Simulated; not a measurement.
# NaHf4S: a trial structure relaxed, part 3 of 3

The task: take a trial cell of NaHf4S to zero force and stress.

DFT PBE, scalar-relativistic, plane waves, PAW. The steps go on from the part before.

**4. Final relaxation**

The end of the coarse run is made exact in the group found at a tolerance of 0.06 Å and reduced to its primitive cell.

input.yaml reads:

```yaml
crystal:
  lattice:
    - [0.0, 4.1783421544, 4.1783421544]
    - [4.1783421544, 0.0, 4.1783421544]
    - [4.1783421544, 4.1783421544, 0.0]
  atoms:
    - { symbol: Na, position: [0.0, 0.0, 0.0] }
    - { symbol: Hf, position: [0.6263280973, 0.6263280973, 0.121015708] }
    - { symbol: Hf, position: [0.6263280973, 0.121015708, 0.6263280973] }
    - { symbol: Hf, position: [0.121015708, 0.6263280973, 0.6263280973] }
    - { symbol: Hf, position: [0.6263280973, 0.6263280973, 0.6263280973] }
    - { symbol: S, position: [0.25, 0.25, 0.25] }
basis:
  ecutwfc: 420
kpoints:
  mp_grid: { grid: [8, 8, 8] }
hamiltonian:
  xc: pbe
scf:
  occupations: { method: gaussian, width: 0.1 }
output:
  forces: true
  stress: true
  eigenvalues: true
relax:
  adjacent_minimum: "off"
  f_tol: 0.01
  max_steps: 80
  cell: { stress_tol: 0.05 }
```

On the command line:

```
dft run input.yaml --threads 1 --pin off --max-ram 2048MiB --backend cpu --events-out ev --progress --plain --runs-dir out
```

The program printed:

```text
Warning: RAYON_NUM_THREADS=1 ignored (pool sized by the plan → 1); use --threads N
Engine: dft, aarch64-unknown-linux-gnu
Pseudopotentials: kind: paw
Pseudopotential: Na, paw, valence charge 9, recommended cutoff 420 eV (normal), Na.paw
Pseudopotential: Hf, paw, valence charge 26, recommended cutoff 420 eV (normal), Hf.paw
Pseudopotential: S, paw, valence charge 6, recommended cutoff 420 eV (normal), S.paw
Functional definition: PBE
  parameter kappa = 0.804
  parameter beta = 0.06672455060314922
  exchange = pbe_x(kappa = kappa, mu = beta*pi^2/3)
  correlation = pbe_c(beta = beta)
Crystal: 6 atoms, lattice volume = 145.896 Å³
Basis set: ecut = 420 eV, 2741 PW (Γ), exchange–correlation on 80×80×80 points (8 copies of the dense FFT grid, shifted against one another)
Bands: 72, of which v1, the nominal top of the filled ones, is band 60 counted from 1 (59 counted from 0)
Symmetry: 24 space group operations
Space group: F-43m (ITA 216), of the structure as read, at distance tolerance 5.3e-5 Å
k-points: 29 of 512 (time reversal used)
Non-local potential: Na, projectors of the file, l = 0: 3, l = 1: 2, l = 2: 1
Non-local potential: Hf, projectors of the file, l = 0: 3, l = 1: 2, l = 2: 2, l = 3: 3
Non-local potential: S, projectors of the file, l = 0: 2, l = 1: 2, l = 2: 2
PAW form: soft (Blöchl's): semilocal exchange-correlation on the pseudo side does not see the compensation charge
PAW one-centre angular grid: Na, 110 points (default); XC on 64 Gauss nodes
PAW one-centre angular grid: Hf, 590 points (default); XC on 64 Gauss nodes
PAW one-centre angular grid: S, 110 points (default); XC on 64 Gauss nodes
Initial density: superposition of atomic densities (neutral atoms: chi_scale 0, normalization atom), corrected by the library's trained network
Initial wavefunctions: pseudopotential atomic-orbital guess
Functional: x = pbe(κ = 0.804, μ = 0.2195149727645171), c = pbe(β = 0.06672455060314922)
SCF iter   1: F=—  HF=-65269.319985 eV  |F-HF|=—  |Δ(HF+E_count)|=         —  Δρ=4.67e-3  dr2=3.69e-2  ethr=1.77e-3  ⟨swp⟩=5.0  Hψ=6128  notcnv=0  defer=1
preconditioner: auto → Kerker (q_TF=auto, 2.637 Å⁻¹)  [metal: Δε(μ)=0.022 eV  Ē_g=16.732 eV  σ=0.100 eV  W_gap=0.12  n_scr=58 (ndim 8)  ℏωp=32.1 eV  f_vac=0.000  D(μ)=12.39/eV (n_scr^D=168)]
SCF iter   2: F=—  HF=-65269.315619 eV  |F-HF|=—  |Δ(HF+E_count)|=   4.37e-3  Δρ=2.89e-3  dr2=1.55e-2  ethr=3.10e-5  ⟨swp⟩=2.0  Hψ=2569  notcnv=0  defer=3
SCF iter   3: F=—  HF=-65269.313813 eV  |F-HF|=—  |Δ(HF+E_count)|=   1.81e-3  Δρ=5.99e-4  dr2=1.37e-3  ethr=1.30e-5  ⟨swp⟩=2.0  Hψ=2270  notcnv=0  defer=3
SCF iter   4: F=—  HF=-65269.313589 eV  |F-HF|=—  |Δ(HF+E_count)|=   2.24e-4  Δρ=2.72e-4  dr2=2.35e-4  ethr=1.15e-6  ⟨swp⟩=2.0  Hψ=2303  notcnv=0  defer=3
SCF iter   5: F=—  HF=-65269.313551 eV  |F-HF|=—  |Δ(HF+E_count)|=   3.86e-5  Δρ=1.10e-4  dr2=3.49e-5  ethr=1.97e-7  ⟨swp⟩=2.0  Hψ=3198  notcnv=0  defer=3
SCF iter   6: F=—  HF=-65269.313495 eV  |F-HF|=—  |Δ(HF+E_count)|=   5.55e-5  Δρ=8.93e-5  dr2=1.51e-5  ethr=2.93e-8  ⟨swp⟩=2.0  Hψ=3732  notcnv=0  defer=3
SCF iter   7: F=—  HF=-65269.313487 eV  |F-HF|=—  |Δ(HF+E_count)|=   8.41e-6  Δρ=3.12e-5  dr2=1.71e-6  ethr=1.27e-8  ⟨swp⟩=2.0  Hψ=3661  notcnv=0  defer=3
SCF iter   8: F=—  HF=-65269.313486 eV  |F-HF|=—  |Δ(HF+E_count)|=   4.66e-7  Δρ=8.39e-6  dr2=1.25e-7  ethr=1.44e-9  ⟨swp⟩=2.0  Hψ=3721  notcnv=0  defer=3
SCF iter   9: F=-65269.313486 eV  HF=-65269.313486 eV  |F-HF|=3.03e-9  |Δ(HF+E_count)|=   4.41e-8  Δρ=3.40e-6  dr2=1.25e-8  ethr=8.40e-11  ⟨swp⟩=9.2  Hψ=9496  notcnv=0
SCF 1 converged in 9 iterations: F = -65269.313486 eV  dr2 = 1.25e-8
relax step   1: F+E_penalty+E_count = -65269.31348605 eV  Δ(F+E_penalty+E_count) = +0.000e0 eV  max|allowed force component| = 5.302e-2 eV/Å  Δτ_max = 0.0000 Å  P = -0.168 GPa  Ω = 145.896 Å³  (9 SCF iters, dr2 threshold 1.00e-7 eV, accepted)
Crystal: 6 atoms, lattice volume = 145.403 Å³
Initial density: handed on by an earlier stage of this run
Initial wavefunctions: those handed on with the density
iter 1 solved again at ethr=2.12e-5 eV; its pass at ethr=3.10e-3 eV (dr2=2.52e-2 eV) is discarded
SCF iter   1: F=—  HF=-65269.318452 eV  |F-HF|=—  |Δ(HF+E_count)|=         —  Δρ=2.33e-3  dr2=2.52e-2  ethr=2.12e-5  ⟨swp⟩=1.0  Hψ=6842  notcnv=0
preconditioner: auto → Kerker (q_TF=auto, 2.639 Å⁻¹)  [metal: Δε(μ)=0.018 eV  Ē_g=16.747 eV  σ=0.100 eV  W_gap=0.10  n_scr=58 (ndim 8)  ℏωp=32.2 eV  f_vac=0.000  D(μ)=12.86/eV (n_scr^D=168)]
SCF iter   2: F=—  HF=-65269.314875 eV  |F-HF|=—  |Δ(HF+E_count)|=   3.58e-3  Δρ=1.27e-3  dr2=8.07e-3  ethr=2.12e-5  ⟨swp⟩=1.0  Hψ=2088  notcnv=0
SCF iter   3: F=—  HF=-65269.313278 eV  |F-HF|=—  |Δ(HF+E_count)|=   1.60e-3  Δρ=1.38e-4  dr2=5.86e-5  ethr=6.78e-6  ⟨swp⟩=2.0  Hψ=2538  notcnv=0
SCF iter   4: F=—  HF=-65269.313259 eV  |F-HF|=—  |Δ(HF+E_count)|=   1.98e-5  Δρ=8.90e-5  dr2=1.69e-5  ethr=4.93e-8  ⟨swp⟩=2.0  Hψ=3835  notcnv=0
SCF iter   5: F=—  HF=-65269.313252 eV  |F-HF|=—  |Δ(HF+E_count)|=   6.14e-6  Δρ=4.96e-5  dr2=7.21e-6  ethr=1.42e-8  ⟨swp⟩=2.0  Hψ=2900  notcnv=0
SCF iter   6: F=—  HF=-65269.313251 eV  |F-HF|=—  |Δ(HF+E_count)|=   1.31e-6  Δρ=1.63e-5  dr2=1.13e-6  ethr=6.06e-9  ⟨swp⟩=2.0  Hψ=3167  notcnv=0
SCF iter   7: F=-65269.313251 eV  HF=-65269.313251 eV  |F-HF|=5.88e-8  |Δ(HF+E_count)|=   2.58e-7  Δρ=5.49e-6  dr2=1.03e-7  ethr=1.48e-10  ⟨swp⟩=3.9  Hψ=8652  notcnv=0
SCF 2 converged in 7 iterations: F = -65269.313251 eV  dr2 = 1.03e-7
relax step   2: F+E_penalty+E_count = -65269.31325080 eV  Δ(F+E_penalty+E_count) = +2.353e-4 eV  max|allowed force component| = 6.786e-2 eV/Å  Δτ_max = 0.0104 Å  P = +0.041 GPa  Ω = 145.403 Å³  energy of the carried Pulay correction = +6.821e-5 eV  (7 SCF iters, dr2 threshold 1.76e-7 eV, rejected (line search))
Crystal: 6 atoms, lattice volume = 145.485 Å³
iter 1 solved again at ethr=6.13e-6 eV; its pass at ethr=3.10e-3 eV (dr2=7.29e-3 eV) is discarded
SCF iter   1: F=—  HF=-65269.316148 eV  |F-HF|=—  |Δ(HF+E_count)|=         —  Δρ=1.27e-3  dr2=7.28e-3  ethr=6.13e-6  ⟨swp⟩=1.1  Hψ=6695  notcnv=0
preconditioner: auto → Kerker (q_TF=auto, 2.638 Å⁻¹)  [metal: Δε(μ)=0.017 eV  Ē_g=16.737 eV  σ=0.100 eV  W_gap=0.10  n_scr=58 (ndim 8)  ℏωp=32.1 eV  f_vac=0.000  D(μ)=12.48/eV (n_scr^D=168)]
SCF iter   2: F=—  HF=-65269.315102 eV  |F-HF|=—  |Δ(HF+E_count)|=   1.05e-3  Δρ=6.99e-4  dr2=2.37e-3  ethr=6.12e-6  ⟨swp⟩=1.0  Hψ=2088  notcnv=0
SCF iter   3: F=—  HF=-65269.314632 eV  |F-HF|=—  |Δ(HF+E_count)|=   4.70e-4  Δρ=5.52e-5  dr2=6.54e-6  ethr=1.99e-6  ⟨swp⟩=2.0  Hψ=2676  notcnv=0
SCF iter   4: F=—  HF=-65269.314609 eV  |F-HF|=—  |Δ(HF+E_count)|=   2.29e-5  Δρ=3.47e-5  dr2=2.44e-6  ethr=5.50e-9  ⟨swp⟩=2.0  Hψ=3852  notcnv=0
SCF iter   5: F=—  HF=-65269.314607 eV  |F-HF|=—  |Δ(HF+E_count)|=   1.35e-6  Δρ=1.73e-5  dr2=1.05e-6  ethr=2.05e-9  ⟨swp⟩=2.1  Hψ=3714  notcnv=0
SCF iter   6: F=—  HF=-65269.314607 eV  |F-HF|=—  |Δ(HF+E_count)|=   2.48e-7  Δρ=5.48e-6  dr2=1.44e-7  ethr=8.82e-10  ⟨swp⟩=2.0  Hψ=3220  notcnv=0
SCF iter   7: F=—  HF=-65269.314607 eV  |F-HF|=—  |Δ(HF+E_count)|=   3.56e-8  Δρ=2.64e-6  dr2=1.92e-8  ethr=1.21e-10  ⟨swp⟩=2.0  Hψ=2394  notcnv=0
SCF iter   8: F=—  HF=-65269.314607 eV  |F-HF|=—  |Δ(HF+E_count)|=   5.30e-9  Δρ=1.02e-6  dr2=2.69e-9  ethr=1.62e-11  ⟨swp⟩=2.0  Hψ=3243  notcnv=0
SCF iter   9: F=—  HF=-65269.314607 eV  |F-HF|=—  |Δ(HF+E_count)|=  6.48e-10  Δρ=3.48e-7  dr2=2.94e-10  ethr=2.26e-12  ⟨swp⟩=2.0  Hψ=3326  notcnv=0
SCF iter  10: F=-65269.314607 eV  HF=-65269.314607 eV  |F-HF|=2.18e-11  |Δ(HF+E_count)|=  1.09e-10  Δρ=1.05e-7  dr2=1.70e-11  ethr=1.00e-12  ⟨swp⟩=5.2  Hψ=8647  notcnv=0
SCF 3 converged in 10 iterations: F = -65269.314607 eV  dr2 = 1.70e-11
relax step   3: F+E_penalty+E_count = -65269.31460716 eV  Δ(F+E_penalty+E_count) = -1.121e-3 eV  max|allowed force component| = 4.118e-4 eV/Å  Δτ_max = 0.0045 Å  P = -0.006 GPa  Ω = 145.485 Å³  energy of the carried Pulay correction = +5.674e-5 eV  (10 SCF iters, accepted)
Initial wavefunctions: pseudopotential atomic-orbital guess (no wavefunctions were taken with the density)
iter 1 solved again at ethr=8.38e-9 eV; its pass at ethr=3.10e-3 eV (dr2=9.98e-6 eV) is discarded
SCF iter   1: F=—  HF=-65269.314585 eV  |F-HF|=—  |Δ(HF+E_count)|=         —  Δρ=2.08e-6  dr2=1.37e-9  ethr=8.38e-9  ⟨swp⟩=4.1  Hψ=13943  notcnv=0
preconditioner: auto → Kerker (q_TF=auto, 2.638 Å⁻¹)  [metal: Δε(μ)=0.016 eV  Ē_g=16.738 eV  σ=0.100 eV  W_gap=0.09  n_scr=58 (ndim 8)  ℏωp=32.1 eV  f_vac=0.000  D(μ)=12.61/eV (n_scr^D=168)]
SCF iter   2: F=—  HF=-65269.314568 eV  |F-HF|=—  |Δ(HF+E_count)|=   1.72e-5  Δρ=1.41e-6  dr2=1.65e-9  ethr=1.15e-12  ⟨swp⟩=4.1  Hψ=5748  notcnv=0
SCF iter   3: F=—  HF=-65269.314568 eV  |F-HF|=—  |Δ(HF+E_count)|=  3.20e-10  Δρ=8.14e-7  dr2=3.37e-10  ethr=1.15e-12  ⟨swp⟩=2.0  Hψ=3345  notcnv=0
SCF iter   4: F=-65269.314568 eV  HF=-65269.314568 eV  |F-HF|=0.00e0  |Δ(HF+E_count)|=  8.73e-11  Δρ=1.22e-7  dr2=2.78e-11  ethr=1.00e-12  ⟨swp⟩=5.5  Hψ=9614  notcnv=0
SCF 4 converged in 4 iterations: F = -65269.314568 eV  dr2 = 2.78e-11
relax step   4: F+E_penalty+E_count = -65269.31456784 eV  Δ(F+E_penalty+E_count) = +3.932e-5 eV  max|allowed force component| = 4.065e-4 eV/Å  Δτ_max = 0.0000 Å  P = -0.006 GPa  Ω = 145.485 Å³  stress off target by 6.08e-3 GPa  SCF on the basis re-selected at this cell (its energy is not comparable with the rows above)  (4 SCF iters)
basis re-selected at this cell: Δ(F+E_penalty+E_count) = +3.932e-5 eV, ΔP = -0.000 GPa vs the last step (what re-selecting the basis moved, of the pressure what is left beyond the Pulay correction that the steps carried, after the strain that the cell walked since its last selection, with what the two solves' SCF thresholds leave and, on support functions, any second-order correction that the steps lacked; it is no measure of the basis error at this ecutwfc). This SCF's stress stands 6.08e-3 GPa from its target on what of the cell is left free (relax.cell.stress_tol is 5.00e-2 GPa) and its largest allowed force component is 4.06e-4 eV/Å (relax.f_tol is 1.00e-2 eV/Å): within both
SCF converged after 4 iterations
Free energy (F): -65269.314568 eV
Harris-Foulkes:  -65269.314568 eV  (|F-HF|=0.00e0)
Internal energy: -65269.251528 eV  (E = F + TS)
E sigma→0 (E₀):  -65269.283048 eV
Entropy (-TS):   -0.063040 eV (-10.507 meV/atom)
Fermi energy:    13.399171 eV
--- Per-component energies (eV) ---
  E_band       = -613.134593
  E_kinetic    = 1928.726707
  E_local      = -27684.448130  (includes V_loc(G=0)·N_el)
  E_nonlocal   = -4832.355359
  E_hartree    = 12767.811267
  E_xc         = -1334.886678
  E_vxc        = -1200.012615  (∫ρ·V_xc dr)
  E_paw        = -28575.653713  (= ΣΔE_a)
  E_vpaw       = 5639.332461  (= ΣTr[D̂ρ^β])
  E_aug_tail   = -0.000032  (compensation charges beyond the density's cutoff)
  E_ewald      = -17538.445591
  E_smearing   = -0.063040  (= −TS)
  E_closure    = -0.000000  (closes the sum)
  Σ components = -65269.314568   (vs F -65269.314568, Δ=0.00e0)
--- Forces (eV/Å), atoms counted from 1 ---
  atom   1  Na    -0.00000000     0.00000000    -0.00000000
  atom   2  Hf    -0.00040646    -0.00040646     0.00040646
  atom   3  Hf    -0.00040646     0.00040646    -0.00040646
  atom   4  Hf     0.00040646    -0.00040646    -0.00040646
  atom   5  Hf     0.00040646     0.00040646     0.00040646
  atom   6  S     -0.00000000     0.00000000     0.00000000
  max |Σ_I F_I| component: 6.25e-17 eV/Å
--- Stress (GPa, compression-positive) ---
       -0.006079       0.000000      -0.000000
        0.000000      -0.006079       0.000000
       -0.000000       0.000000      -0.006079
  P = ⅓ Tr σ = -0.0061 GPa (-0.061 kbar)
--- Band table (eV; the first three rows and the last of 29) ---
  k-point 0: bands = ["-48.5808", "-48.4797", "-48.4797", "-48.4797", "-37.9301", "-17.9407", "-17.5571", "-17.5571", "-17.5571", "-17.4346", "-17.4346", "-16.9961", "-16.9961", "-16.9961", "-16.6559", "-16.6559", "-16.6559", "-9.8651", "-9.8651", "-9.8651", "0.8038", "1.4408", "1.4417", "1.4417", "1.4417", "1.4478", "1.4478", "1.4478", "1.4669", "1.4790", "1.4790", "1.4797", "1.4797", "1.4797", "1.4802", "1.5075", "1.5075", "1.5075", "1.5456", "1.5456", "1.5456", "1.5460", "1.5460", "1.5715", "1.5715", "1.5715", "1.5943", "1.5943", "1.5943", "7.7548", "9.7739", "9.7739", "9.7739", "10.9877", "11.1348", "11.1348", "11.1348", "12.9678", "12.9678", "13.3824", "13.3824", "13.3824", "16.1214", "16.8711", "16.8711", "16.9753", "16.9753", "16.9753", "17.1623", "17.1623", "17.1623", "17.2732"]
  k-point 1: bands = ["-48.5780", "-48.4825", "-48.4797", "-48.4797", "-37.9301", "-17.9121", "-17.5484", "-17.5445", "-17.5445", "-17.4276", "-17.4276", "-17.0118", "-17.0118", "-16.9961", "-16.7002", "-16.6616", "-16.6616", "-9.8652", "-9.8651", "-9.8651", "0.8148", "1.4407", "1.4417", "1.4417", "1.4425", "1.4480", "1.4484", "1.4484", "1.4662", "1.4792", "1.4804", "1.4804", "1.4814", "1.4814", "1.4821", "1.5067", "1.5086", "1.5086", "1.5431", "1.5431", "1.5453", "1.5457", "1.5457", "1.5680", "1.5713", "1.5713", "1.5904", "1.5904", "1.5943", "7.8137", "9.7535", "9.7973", "9.7973", "11.0900", "11.2243", "11.2243", "11.2886", "12.9968", "12.9968", "13.2838", "13.4340", "13.4340", "15.8118", "16.1792", "16.1792", "16.5598", "16.8242", "16.8242", "17.2394", "17.2946", "17.3123", "17.3123"]
  k-point 2: bands = ["-48.5705", "-48.4901", "-48.4797", "-48.4797", "-37.9301", "-17.8415", "-17.5183", "-17.5183", "-17.5135", "-17.3986", "-17.3986", "-17.0591", "-17.0591", "-16.9960", "-16.8224", "-16.6744", "-16.6744", "-9.8655", "-9.8651", "-9.8651", "0.8413", "1.4393", "1.4417", "1.4417", "1.4448", "1.4493", "1.4496", "1.4496", "1.4645", "1.4781", "1.4835", "1.4835", "1.4866", "1.4866", "1.4875", "1.5049", "1.5122", "1.5122", "1.5362", "1.5362", "1.5448", "1.5452", "1.5452", "1.5591", "1.5710", "1.5710", "1.5803", "1.5803", "1.5943", "7.9325", "9.8553", "9.8556", "9.8556", "11.0997", "11.4524", "11.4524", "11.8653", "13.0642", "13.0642", "13.0962", "13.6254", "13.6254", "14.9843", "15.3837", "15.3837", "15.8308", "16.4237", "16.4237", "17.1608", "17.3326", "17.3326", "17.3482"]
  k-point 28: bands = ["-48.5384", "-48.5226", "-48.4798", "-48.4797", "-37.9301", "-17.5399", "-17.4993", "-17.4445", "-17.4308", "-17.2858", "-17.2671", "-17.2214", "-17.1946", "-17.0780", "-17.0645", "-16.7557", "-16.7540", "-9.8655", "-9.8651", "-9.8651", "0.8984", "1.4405", "1.4419", "1.4426", "1.4431", "1.4526", "1.4537", "1.4550", "1.4565", "1.4858", "1.4873", "1.4991", "1.4999", "1.5008", "1.5026", "1.5114", "1.5154", "1.5227", "1.5232", "1.5235", "1.5278", "1.5414", "1.5418", "1.5430", "1.5490", "1.5702", "1.5703", "1.5703", "1.5703", "8.8827", "9.2058", "9.5317", "10.9444", "11.4270", "11.9462", "12.3527", "12.8362", "12.9049", "13.0287", "13.4707", "13.9116", "13.9214", "14.0115", "14.2571", "14.9235", "15.0347", "15.2495", "15.2658", "15.9863", "16.1182", "16.4467", "16.6616"]
--- Relaxed structure (3 steps of the walk, 2 accepted, 1 SCFs on fresh bases) ---
  F+E_penalty+E_count = -65269.31456784 eV   max|allowed force component| = 4.065e-4 eV/Å   (the final SCF, on the basis selected at the relaxed cell)
  cell:  # Å, volume = 145.4853 Å³
    - [-5.971139101049517e-36, 4.174422506040455, 4.174422506040455]
    - [4.174422506040455, -1.3932657902448833e-36, 4.174422506040455]
    - [4.174422506040455, 4.174422506040455, 4.3091720512574026e-35]
  atoms:
    - { symbol: Na, position: [3.472041766194338e-17, 3.4685820138733717e-17, 3.4668521377128885e-17] }
    - { symbol: Hf, position: [0.6266406603417155, 0.6266406603417155, 0.12007801897485326] }
    - { symbol: Hf, position: [0.6266406603417155, 0.12007801897485326, 0.6266406603417155] }
    - { symbol: Hf, position: [0.12007801897485326, 0.6266406603417155, 0.6266406603417155] }
    - { symbol: Hf, position: [0.6266406603417155, 0.6266406603417155, 0.6266406603417155] }
    - { symbol: S, position: [0.24999999999999997, 0.24999999999999997, 0.24999999999999997] }
```

Wall time 4.2 min (1 thread of Arm Neoverse N1, shared host); peak memory 0.6 GiB.

The steps of the relaxation:

| step | energy from step 1 (eV/cell) | largest force component (eV/Å) | pressure (GPa) | volume (Å³) |
| --- | --- | --- | --- | --- |
| 1 | 0.0000 | 0.0530 | -0.17 | 145.90 |
| 2 | 0.0002 | 0.0679 | 0.04 | 145.40 |
| 3 | -0.0011 | 0.0004 | -0.01 | 145.49 |
| 4 | -0.0011 | 0.0004 | -0.01 | 145.49 |

Step 1 is the start. Step 4 repeats the geometry before it on a plane-wave basis chosen anew for that cell, so its energy need not be comparable with the rows above. Step 2 was tried and not accepted.

Lengths and angles in the start's conventional setting:

|  | before | after | change |
| --- | --- | --- | --- |
| a (Å) | 8.357 | 8.349 | -0.1 % |
| b (Å) | 8.357 | 8.349 | -0.1 % |
| c (Å) | 8.357 | 8.349 | -0.1 % |
| volume (Å³/atom) | 24.32 | 24.25 | -0.3 % |
| shortest distance (Å) | 2.923 | 2.913 | -0.3 % |
| space group (0.01 Å) | F-43m | F-43m | same |

The run keeps the 24 symmetry operations of the start, so it could not have lowered the symmetry.

**5. Changed: preconditioner kerker_dos, n_extra_bands 32, dr2_threshold 1.0e-08**

input.yaml reads:

```yaml
crystal:
  lattice:
    - [0.0, 4.174422506, 4.174422506]
    - [4.174422506, 0.0, 4.174422506]
    - [4.174422506, 4.174422506, 0.0]
  atoms:
    - { symbol: Na, position: [0.0, 0.0, 0.0] }
    - { symbol: Hf, position: [0.6266406603, 0.6266406603, 0.120078019] }
    - { symbol: Hf, position: [0.6266406603, 0.120078019, 0.6266406603] }
    - { symbol: Hf, position: [0.120078019, 0.6266406603, 0.6266406603] }
    - { symbol: Hf, position: [0.6266406603, 0.6266406603, 0.6266406603] }
    - { symbol: S, position: [0.25, 0.25, 0.25] }
basis:
  ecutwfc: 420
kpoints:
  mp_grid: { grid: [8, 8, 8] }
hamiltonian:
  xc: pbe
scf:
  occupations: { method: gaussian, width: 0.1 }
  mixing: { preconditioner: kerker_dos }
  n_extra_bands: 32
  convergence: { dr2_threshold: 1.0e-08 }
output:
  forces: true
  eigenvalues: true
  stress: true
```

On the command line:

```
dft run input.yaml --threads 1 --pin off --max-ram 2048MiB --backend cpu --events-out ev --progress --plain --runs-dir out
```

The program printed, cut to the lines that bear on the results:

```text
Warning: output.stress: scf.convergence.dr2_threshold = 1e-8 eV is looser than the 6e-10 eV advised for a printed stress (1e-10 eV for each atom of the cell: 6). What an SCF threshold leaves in a stress goes as its square root, and in the free energy as the threshold itself, and one [...]
Warning: RAYON_NUM_THREADS=1 ignored (pool sized by the plan → 1); use --threads N
scf.n_extra_bands = 32 over 60 filled bands (N_el = 119.0): the run solves 92 bands
[...]
[... 2 set-up lines as earlier in the session ...]
[...]
Fermi energy:    13.399178 eV
[...]
--- Forces (eV/Å), atoms counted from 1 ---
  atom   1  Na    -0.00000000     0.00000000     0.00000000
  atom   2  Hf    -0.00040907    -0.00040907     0.00040907
  atom   3  Hf    -0.00040907     0.00040907    -0.00040907
  atom   4  Hf     0.00040907    -0.00040907    -0.00040907
  atom   5  Hf     0.00040907     0.00040907     0.00040907
  atom   6  S     -0.00000000     0.00000000     0.00000000
[...]
--- Stress (GPa, compression-positive) ---
       -0.006042       0.000000      -0.000000
        0.000000      -0.006042      -0.000000
       -0.000000       0.000000      -0.006042
  P = ⅓ Tr σ = -0.0060 GPa (-0.060 kbar)
--- Band table (eV; the first three rows and the last of 29) ---
[...]
```

It took 88 s on 1 thread of Arm Neoverse N1, shared host; peak memory 0.63 GiB.

```tsv
run	ending	energy change	pressure (GPa)	gap (eV)	force (eV/Å)	cycles	time
step 4	converged	0	0.0	0.00	0.00	-	4.2 min
variant	converged	0.0 meV/atom	0.0	0.00	0.00	13	88 s
```

With the changed mixing, band count and convergence setting the energy agrees within 0.5 meV/atom.

**6. Summary of results**

What follows sums up all 3 parts. Changes of volume or cell count from the first structure of part 1.

| quantity | value |
| --- | --- |
| symmetry at the end (tolerance 0.05 Å) | space group F-43m (No. 216) |
| conventional cell | a = 8.349 Å, b = 8.349 Å, c = 8.349 Å, α = 90.00°, β = 90.00°, γ = 90.00° |
| volume | 24.25 Å³/atom |
| energy over the elements | +0.77 eV/atom |
| gap on the mesh | none (metal) |

The space group F-43m (No. 216) is kept, and the volume per atom grows by 12.4 % from the first guess. The formation energy is positive, so the separate elements lie lower. No finished test with a distortion of lower symmetry is shown, so the end may be a saddle point. The runs treat Hf without spin-orbit coupling. Spin polarisation is off in the runs that give these values; a magnetic solution could lie lower.
